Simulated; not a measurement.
# CH6ClFSi2: a spread of methods and bases, part 2 of 2

Gaussian basis; the settings change from run to run. The steps go on from the part before.

## Step 7: PBE0/6-31G

Options: atoms shaken by 0.08 Å, D4 dispersion.

Input file in.yaml:

```yaml
crystal:
  periodic: [false, false, false]
  atoms:
    - {symbol: C, position_ang: [-1.321039, -0.628725, 0.969061]}
    - {symbol: Si, position_ang: [0.374482, -0.004448, 0.670461]}
    - {symbol: Cl, position_ang: [2.146438, -1.214321, 1.082670]}
    - {symbol: Si, position_ang: [0.701219, 0.803371, -1.543668]}
    - {symbol: F, position_ang: [-0.450828, 1.791169, -1.890611]}
    - {symbol: H, position_ang: [-1.207762, -1.728029, 0.210102]}
    - {symbol: H, position_ang: [-1.418502, -1.226673, 1.967676]}
    - {symbol: H, position_ang: [-2.002030, -0.101775, 0.878149]}
    - {symbol: H, position_ang: [0.415364, 1.254508, 1.608100]}
    - {symbol: H, position_ang: [2.048075, 1.426827, -1.497102]}
    - {symbol: H, position_ang: [0.958202, -0.256195, -2.466493]}
basis:
  gaussian: {orbitals: 6-31G}
hamiltonian: {xc: {name: PBE0}, dispersion: d4}
output: {forces: true}
```

Run with:

```
dft run in.yaml --threads 4 --pin off --events-out ev --progress --plain --max-ram 10444MiB
```

Standard output, shortened:

```text
Functional definition: PBE0
  name "PBE0"
  cite "Adamo & Barone, J. Chem. Phys. 110, 6158 (1999) doi:10.1063/1.478522"
  cite "Perdew, Burke & Ernzerhof, Phys. Rev. Lett. 77, 3865 (1996) doi:10.1103/PhysRevLett.77.3865"
  parent pbe
[...]
814 factors; integrals over basis functions are off by at most 2.1e-4 eV
[...]
mean field -32109.91460306 eV, -1180.0175967808 hartree, gradient 1.2e-5 eV, S^2 0.000000; 0 other end points of the search recorded, 0 dependent functions left out
[...]
reference -32109.91463237 eV, -1180.0175978578 hartree; 33, 33 occupied and 36, 36 virtual orbitals, 814 factors
Total energy: -32110.15099438 eV, -1180.0262840015 hartree
Atom 0 at    -1.321039    -0.628725     0.969061 Å, force    12.632482   -16.091475     1.981983 eV/Å
Atom 1 at     0.374482    -0.004448     0.670461 Å, force     0.473514     2.898080     0.323507 eV/Å
Atom 2 at     2.146438    -1.214321     1.082670 Å, force    -0.308966    -0.211298     0.080231 eV/Å
Atom 3 at     0.701219     0.803371    -1.543668 Å, force     4.742611    -3.245212     2.914538 eV/Å
Atom 4 at    -0.450828     1.791169    -1.890611 Å, force    -4.299648     3.624439    -1.549349 eV/Å
Atom 5 at    -1.207762    -1.728029     0.210102 Å, force    -1.405112     3.338591     1.718962 eV/Å
Atom 6 at    -1.418502    -1.226673     1.967676 Å, force     0.287612     1.421716    -1.363573 eV/Å
Atom 7 at    -2.002030    -0.101775     0.878149 Å, force   -12.395685     9.488249    -2.457663 eV/Å
Atom 8 at     0.415364     1.254508     1.608100 Å, force     0.494268    -0.687007    -0.476063 eV/Å
Atom 9 at     2.048075     1.426827    -1.497102 Å, force     0.146931     0.609568     0.023955 eV/Å
Atom 10 at     0.958202    -0.256195    -2.466493 Å, force    -0.368008    -1.145653    -1.196527 eV/Å
Dipole moment:    -0.353349    -0.102394    -0.067634 e Å
```

Run time: 2 s. Hardware: 4 threads of Arm Neoverse V1, shared host.

Largest force 20.553 eV/Å, dipole 1.80 D.

## Step 8: revPBE0/x2c-TZVPPall

Set apart from the defaults: charge -1, multiplicity 2, D3(BJ) dispersion.

Input file in.yaml:

```yaml
crystal:
  periodic: [false, false, false]
  atoms:
    - {symbol: C, position_ang: [-1.249313, -0.801434, 0.946803]}
    - {symbol: Si, position_ang: [0.385555, 0.059396, 0.720619]}
    - {symbol: Cl, position_ang: [1.932089, -1.274989, 1.074834]}
    - {symbol: Si, position_ang: [0.773844, 0.786310, -1.474452]}
    - {symbol: F, position_ang: [-0.383555, 1.806302, -1.931557]}
    - {symbol: H, position_ang: [-1.345530, -1.643587, 0.258829]}
    - {symbol: H, position_ang: [-1.348949, -1.174061, 1.968573]}
    - {symbol: H, position_ang: [-2.066629, -0.101258, 0.752709]}
    - {symbol: H, position_ang: [0.535498, 1.166211, 1.701316]}
    - {symbol: H, position_ang: [2.077088, 1.489686, -1.588050]}
    - {symbol: H, position_ang: [0.755302, -0.369577, -2.409125]}
basis:
  gaussian: {orbitals: x2c-TZVPPall}
total_charge: -1
magnetization: {spin_polarized: true, initial_magnetization: 1}
hamiltonian: {xc: {name: revPBE0}, dispersion: d3bj}
output: {forces: true}
```

Launched as before.

Standard output, shortened:

```text
Functional definition: revPBE0
  name "revPBE0"
  cite "Zhang & Yang, Phys. Rev. Lett. 80, 890 (1998) doi:10.1103/PhysRevLett.80.890"
  cite "Adamo & Barone, J. Chem. Phys. 110, 6158 (1999) doi:10.1063/1.478522"
  cite "Perdew, Burke & Ernzerhof, Phys. Rev. Lett. 77, 3865 (1996) doi:10.1103/PhysRevLett.77.3865"
[...]
1598 factors; their error is unknown
[...]
mean field -32202.55496749 eV, -1183.4220673794 hartree, gradient 2.3e-5 eV, S^2 0.753462; 2 other end points of the search recorded, 0 dependent functions left out
[...]
reference -32202.55501403 eV, -1183.4220690899 hartree; 34, 33 occupied and 238, 239 virtual orbitals, 1598 factors
Total energy: -32203.13571139 eV, -1183.4434093241 hartree
Relativity: scalar
Atom 0 at    -1.249313    -0.801434     0.946803 Å, force    -0.378700    -0.342541     0.406702 eV/Å
Atom 1 at     0.385555     0.059396     0.720619 Å, force    -0.317364     2.051127    -2.289778 eV/Å
Atom 2 at     1.932089    -1.274989     1.074834 Å, force     0.992784    -1.388166     0.956400 eV/Å
Atom 3 at     0.773844     0.786310    -1.474452 Å, force     0.469417    -1.081294     1.885783 eV/Å
Atom 4 at    -0.383555     1.806302    -1.931557 Å, force    -0.827453     0.924545    -0.888848 eV/Å
Atom 5 at    -1.345530    -1.643587     0.258829 Å, force     0.012001    -0.035774    -0.021514 eV/Å
Atom 6 at    -1.348949    -1.174061     1.968573 Å, force    -0.134588    -0.212640     0.110203 eV/Å
Atom 7 at    -2.066629    -0.101258     0.752709 Å, force     0.145010    -0.063809     0.006913 eV/Å
Atom 8 at     0.535498     1.166211     1.701316 Å, force     0.114243    -0.116108     0.371368 eV/Å
Atom 9 at     2.077088     1.489686    -1.588050 Å, force     0.079046     0.283776    -0.183216 eV/Å
Atom 10 at     0.755302    -0.369577    -2.409125 Å, force    -0.154397    -0.019117    -0.354012 eV/Å
Dipole moment:    -0.234591    -0.370081     0.411869 e Å
```

Wall time 18 s (4 threads of Arm Neoverse V1, shared host); peak memory 1.1 GiB.

Largest force 3.090 eV/Å, ⟨S²⟩ 0.753.

## Step 9: RPBE/6-31G*

Options: coordinates scaled by 1.25, density fitting with def2-universal-jkfit.

Input file in.yaml:

```yaml
crystal:
  periodic: [false, false, false]
  atoms:
    - {symbol: C, position_ang: [-1.561641, -1.001792, 1.183504]}
    - {symbol: Si, position_ang: [0.481944, 0.074245, 0.900774]}
    - {symbol: Cl, position_ang: [2.415111, -1.593736, 1.343542]}
    - {symbol: Si, position_ang: [0.967305, 0.982888, -1.843065]}
    - {symbol: F, position_ang: [-0.479444, 2.257877, -2.414446]}
    - {symbol: H, position_ang: [-1.681912, -2.054484, 0.323536]}
    - {symbol: H, position_ang: [-1.686186, -1.467577, 2.460717]}
    - {symbol: H, position_ang: [-2.583287, -0.126573, 0.940887]}
    - {symbol: H, position_ang: [0.669373, 1.457764, 2.126645]}
    - {symbol: H, position_ang: [2.596360, 1.862108, -1.985063]}
    - {symbol: H, position_ang: [0.944127, -0.461971, -3.011406]}
basis:
  gaussian: {orbitals: "6-31G*", fitting: {mean_field: def2-universal-jkfit}}
hamiltonian: {xc: {name: RPBE}}
output: {forces: true}
```

Launched as before.

Standard output, shortened:

```text
Functional definition: RPBE
  name "RPBE"
  cite "Hammer, Hansen & Nørskov, Phys. Rev. B 59, 7413 (1999) doi:10.1103/PhysRevB.59.7413"
  cite "Perdew, Burke & Ernzerhof, Phys. Rev. Lett. 77, 3865 (1996) doi:10.1103/PhysRevLett.77.3865"
[...]
644 factors; integrals over basis functions are off by at most 1.2e-1 eV
[...]
mean field -32120.08582319 eV, -1180.3913822261 hartree, gradient 3.5e-5 eV, S^2 0.000000; 0 other end points of the search recorded, 0 dependent functions left out
[...]
reference -32120.08586521 eV, -1180.3913837702 hartree; 33, 33 occupied and 66, 66 virtual orbitals, 644 factors
Total energy: -32120.08586521 eV, -1180.3913837702 hartree
Atom 0 at    -1.561641    -1.001792     1.183504 Å, force    -1.593258    -0.915852     0.235832 eV/Å
Atom 1 at     0.481944     0.074245     0.900774 Å, force    -0.194804    -0.260032     0.750705 eV/Å
Atom 2 at     2.415111    -1.593736     1.343542 Å, force    -1.980650     1.714420    -0.458575 eV/Å
Atom 3 at     0.967305     0.982888    -1.843065 Å, force    -0.913081     1.220843    -1.452035 eV/Å
Atom 4 at    -0.479444     2.257877    -2.414446 Å, force     3.203462    -2.831750     1.296338 eV/Å
Atom 5 at    -1.681912    -2.054484     0.323536 Å, force     0.480123     3.324970     2.665661 eV/Å
Atom 6 at    -1.686186    -1.467577     2.460717 Å, force     0.495029     1.487088    -3.961560 eV/Å
Atom 7 at    -2.583287    -0.126573     0.940887 Å, force     3.250542    -2.597625     0.717432 eV/Å
Atom 8 at     0.669373     1.457764     2.126645 Å, force    -0.212924    -2.080375    -1.783945 eV/Å
Atom 9 at     2.596360     1.862108    -1.985063 Å, force    -2.511073    -1.279436     0.225275 eV/Å
Atom 10 at     0.944127    -0.461971    -3.011406 Å, force    -0.023366     2.217750     1.764872 eV/Å
Dipole moment:    -0.408318     0.035017     0.052391 e Å
```

Wall time 1.3 s (4 threads of Arm Neoverse V1, shared host).

Largest force 4.468 eV/Å, dipole 1.98 D.

## Step 10: r2SCAN0/cc-pVTZ

Set apart from the defaults: D3(BJ) with three-body dispersion.

Input file in.yaml:

```yaml
crystal:
  periodic: [false, false, false]
  atoms:
    - {symbol: C, position_ang: [-1.249313, -0.801434, 0.946803]}
    - {symbol: Si, position_ang: [0.385555, 0.059396, 0.720619]}
    - {symbol: Cl, position_ang: [1.932089, -1.274989, 1.074834]}
    - {symbol: Si, position_ang: [0.773844, 0.786310, -1.474452]}
    - {symbol: F, position_ang: [-0.383555, 1.806302, -1.931557]}
    - {symbol: H, position_ang: [-1.345530, -1.643587, 0.258829]}
    - {symbol: H, position_ang: [-1.348949, -1.174061, 1.968573]}
    - {symbol: H, position_ang: [-2.066629, -0.101258, 0.752709]}
    - {symbol: H, position_ang: [0.535498, 1.166211, 1.701316]}
    - {symbol: H, position_ang: [2.077088, 1.489686, -1.588050]}
    - {symbol: H, position_ang: [0.755302, -0.369577, -2.409125]}
basis:
  gaussian: {orbitals: cc-pVTZ}
hamiltonian: {xc: {name: r2SCAN0}, dispersion: d3bjatm}
```

Launched as before.

Standard output, shortened:

```text
Functional definition: r2SCAN0
  name "r2SCAN0"
  cite "Bursch, Neugebauer, Ehlert & Grimme, J. Chem. Phys. 156, 134105 (2022) doi:10.1063/5.0086040"
  cite "Furness, Kaplan, Ning, Perdew & Sun, J. Phys. Chem. Lett. 11, 8208 (2020) doi:10.1021/acs.jpclett.0c02405"
  cite "Furness, Kaplan, Ning, Perdew & Sun, J. Phys. Chem. Lett. 11, 9248 (2020) doi:10.1021/acs.jpclett.0c03077"
  parent r2scan
[...]
1546 factors; their error is unknown
[...]
mean field -32130.87045371 eV, -1180.7877100877 hartree, gradient 4.4e-5 eV, S^2 0.000000; 0 other end points of the search recorded, 0 dependent functions left out
reference -32130.87046399 eV, -1180.7877104654 hartree; 33, 33 occupied and 213, 213 virtual orbitals, 1546 factors
Total energy: -32130.96714729 eV, -1180.7912635112 hartree
```

Run time: 6.5 s. Hardware: 4 threads of Arm Neoverse V1, shared host; peak memory 0.57 GiB.

## Step 11: The runs in one table

| level | charge | multiplicity | geometry | functions | energy (eV) | time |
| --- | --- | --- | --- | --- | --- | --- |
| HF/def2-TZVP | 0 | 3 | scaled | 209 | -32059.365 | 27 s |
| BHLYP/aug-cc-pVDZ | 0 | 1 | relaxed | 181 | -32131.949 | 13 s |
| BLYP/def2-mTZVP | 0 | 1 | relaxed | 122 | -32133.142 | 1.6 s |
| PBE0/def2-TZVPP | 0 | 3 | relaxed | 272 | -32116.029 | 12 s |
| B97/x2c-TZVPPall | 0 | 3 | shaken | 272 | -32199.773 | 100 s |
| PBE0/6-31G | 0 | 1 | shaken | 69 | -32110.151 | 2 s |
| revPBE0/x2c-TZVPPall | -1 | 2 | relaxed | 272 | -32203.136 | 18 s |
| RPBE/6-31G* | 0 | 1 | scaled | 99 | -32120.086 | 1.3 s |
| r2SCAN0/cc-pVTZ | 0 | 1 | relaxed | 246 | -32130.967 | 6.5 s |

## Step 12: What came out

The summary covers parts 1 to 2.

```
                                         quantity                    value
                                             runs                        9
                                         quickest       RPBE/6-31G*, 1.3 s
                                          slowest  B97/x2c-TZVPPall, 100 s
spread of total energies, same state and geometry                   2.2 eV
```

What this shows: B97/x2c-TZVPPall took 76 times as long as RPBE/6-31G*. The jobs differ in tasks and options as well as level. The totals spread over 2 eV; they can't be compared across methods or bases. At the PBE0-D4/def2-TZVP geometry and in the same state, the sound runs without point charges leave forces up to 1.11 eV/Å (BLYP/def2-mTZVP), against 20.6 eV/Å where the atoms were moved.
